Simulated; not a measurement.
**The series with 17 electrons, Cl to U⁷⁵⁺**

What does a rising nuclear charge do to the levels of a fixed set of electrons? The series is run ion by ion, all in [Ne] 3s2 3p5.

Program: a radial shooting solver on a logarithmic mesh, Libxc functionals. Level of theory: scalar-relativistic Kohn-Sham, SCAN, spin-unpolarised, spherical densities, finite nucleus. These are calculated values, not measurements, unless marked.

## 1. The system

```
electrons     : 17
ions          : Cl, Ti⁵⁺, Co¹⁰⁺, Ge¹⁵⁺, Rb²⁰⁺, Mo²⁵⁺, Ag³⁰⁺, Te³⁵⁺, La⁴⁰⁺, Sm⁴⁵⁺, Ho⁵⁰⁺, Hf⁵⁵⁺, Ir⁶⁰⁺, Pb⁶⁵⁺, Fr⁷⁰⁺, U⁷⁵⁺
configuration : [Ne] 3s2 3p5
```

Outer shells as boxes (Hund's rule):

[Ne] 3s2 3p5
```
[Ne] core
3s [↑↓]
3p [↑↓][↑↓][↑ ]
```

## 2. Cl

Settings of this run:

```text
Z 17
configuration [Ne] 3s2 3p5
relativity scalar-relativistic
functional scan,scan
spin unpolarised
nucleus finite rms 3.3654 fm
c 137.035999084
```

## 3. Ti⁵⁺

Settings of this run:

```text
Z 22
configuration [Ne] 3s2 3p5
relativity scalar-relativistic
functional scan,scan
spin unpolarised
nucleus finite rms 3.5921 fm
c 137.035999084
```

## 4. Co¹⁰⁺

Settings of this run:

```text
Z 27
configuration [Ne] 3s2 3p5
relativity scalar-relativistic
functional scan,scan
spin unpolarised
nucleus finite rms 3.7875 fm
c 137.035999084
```

## 5. Ge¹⁵⁺

Settings of this run:

```text
Z 32
configuration [Ne] 3s2 3p5
relativity scalar-relativistic
functional scan,scan
spin unpolarised
nucleus finite rms 4.0742 fm
c 137.035999084
```

## 6. Rb²⁰⁺

Settings of this run:

```text
Z 37
configuration [Ne] 3s2 3p5
relativity scalar-relativistic
functional scan,scan
spin unpolarised
nucleus finite rms 4.2036 fm
c 137.035999084
```

## 7. Mo²⁵⁺

Settings of this run:

```text
Z 42
configuration [Ne] 3s2 3p5
relativity scalar-relativistic
functional scan,scan
spin unpolarised
nucleus finite rms 4.4091 fm
c 137.035999084
```

## 8. Ag³⁰⁺

Settings of this run:

```text
Z 47
configuration [Ne] 3s2 3p5
relativity scalar-relativistic
functional scan,scan
spin unpolarised
nucleus finite rms 4.5454 fm
c 137.035999084
```

## 9. Te³⁵⁺

Settings of this run:

```text
Z 52
configuration [Ne] 3s2 3p5
relativity scalar-relativistic
functional scan,scan
spin unpolarised
nucleus finite rms 4.7423 fm
c 137.035999084
```

## 10. La⁴⁰⁺

Settings of this run:

```text
Z 57
configuration [Ne] 3s2 3p5
relativity scalar-relativistic
functional scan,scan
spin unpolarised
nucleus finite rms 4.855 fm
c 137.035999084
```

## 11. Sm⁴⁵⁺

Settings of this run:

```text
Z 62
configuration [Ne] 3s2 3p5
relativity scalar-relativistic
functional scan,scan
spin unpolarised
nucleus finite rms 5.0819 fm
c 137.035999084
```

## 12. Ho⁵⁰⁺

Settings of this run:

```text
Z 67
configuration [Ne] 3s2 3p5
relativity scalar-relativistic
functional scan,scan
spin unpolarised
nucleus finite rms 5.2022 fm
c 137.035999084
```

## 13. Hf⁵⁵⁺

Settings of this run:

```text
Z 72
configuration [Ne] 3s2 3p5
relativity scalar-relativistic
functional scan,scan
spin unpolarised
nucleus finite rms 5.347 fm
c 137.035999084
```

## 14. Ir⁶⁰⁺

Settings of this run:

```text
Z 77
configuration [Ne] 3s2 3p5
relativity scalar-relativistic
functional scan,scan
spin unpolarised
nucleus finite rms 5.4032 fm
c 137.035999084
```

## 15. Pb⁶⁵⁺

Settings of this run:

```text
Z 82
configuration [Ne] 3s2 3p5
relativity scalar-relativistic
functional scan,scan
spin unpolarised
nucleus finite rms 5.5012 fm
c 137.035999084
```

## 16. Fr⁷⁰⁺

Settings of this run:

```text
Z 87
configuration [Ne] 3s2 3p5
relativity scalar-relativistic
functional scan,scan
spin unpolarised
nucleus finite rms 5.6951 fm
c 137.035999084
```

## 17. U⁷⁵⁺

Settings of this run:

```text
Z 92
configuration [Ne] 3s2 3p5
relativity scalar-relativistic
functional scan,scan
spin unpolarised
nucleus finite rms 5.8571 fm
c 137.035999084
```

Before running it: what results should come out? Wanted: for each run, ion; E; ε(1s); ε(2s); ε(2p); ε(3s); ε(3p); <r>(3p).

**Answer**, as computed:

```tsv
ion	E (hartree)	ε(1s) (eV)	ε(2s) (eV)	ε(2p) (eV)	ε(3s) (eV)	ε(3p) (eV)	<r>(3p) (bohr)
Cl	-461.65365	-2765.9	-258.05	-194.84	-21.643	-8.924	1.835
Ti⁵⁺	-846.86006	-4970.9	-626.12	-531.06	-137.23	-111.11	0.9956
Co¹⁰⁺	-1355.26736	-7884.0	-1175.6	-1044.1	-333.74	-293.22	0.7006
Ge¹⁵⁺	-1988.51583	-11515.3	-1906.3	-1731.8	-609.58	-553.06	0.5426
Rb²⁰⁺	-2748.92644	-15880.9	-2822.1	-2594.9	-965.65	-890.70	0.4430
Mo²⁵⁺	-3639.41399	-21001	-3928.7	-3635.3	-1403.6	-1306.8	0.3741
Ag³⁰⁺	-4663.50338	-26901	-5233.2	-4855.4	-1925.8	-1802.2	0.3235
Te³⁵⁺	-5825.38800	-33612	-6744.5	-6258.1	-2535.0	-2378.1	0.2847
La⁴⁰⁺	-7130.0451	-41168	-8473.6	-7846.6	-3234.7	-3035.9	0.2539
Sm⁴⁵⁺	-8583.3019	-49614	-10433.2	-9624.8	-4029.1	-3777.2	0.2289
Ho⁵⁰⁺	-10192.0887	-59001	-12639.3	-11596.9	-4923.0	-4603.7	0.2081
Hf⁵⁵⁺	-11964.5174	-69390	-15110.7	-13767.6	-5922.6	-5517.5	0.1905
Ir⁶⁰⁺	-13910.3228	-80857	-17870.7	-16142.1	-7035.1	-6520.8	0.1754
Pb⁶⁵⁺	-16040.9313	-93491	-20947	-18726.2	-8269.2	-7616.1	0.1624
Fr⁷⁰⁺	-18369.9393	-107398	-24375	-21526	-9635.4	-8806.2	0.1509
U⁷⁵⁺	-20914.2055	-122715	-28197	-24549	-11147.1	-10094.0	0.1408
```

In words: Between Cl and U⁷⁵⁺, 3p binds 1131 times more strongly and its mean radius falls by a factor 13.0. The order of these tabulated levels, which need not hold every outer shell, does not change along the series. The configuration is held, so it need not be the ground state of every ion.

Timing: 16 timed runs behind this took 0.06 to 0.08 s of wall time each (median 0.07 s), on one thread (processor not recorded).
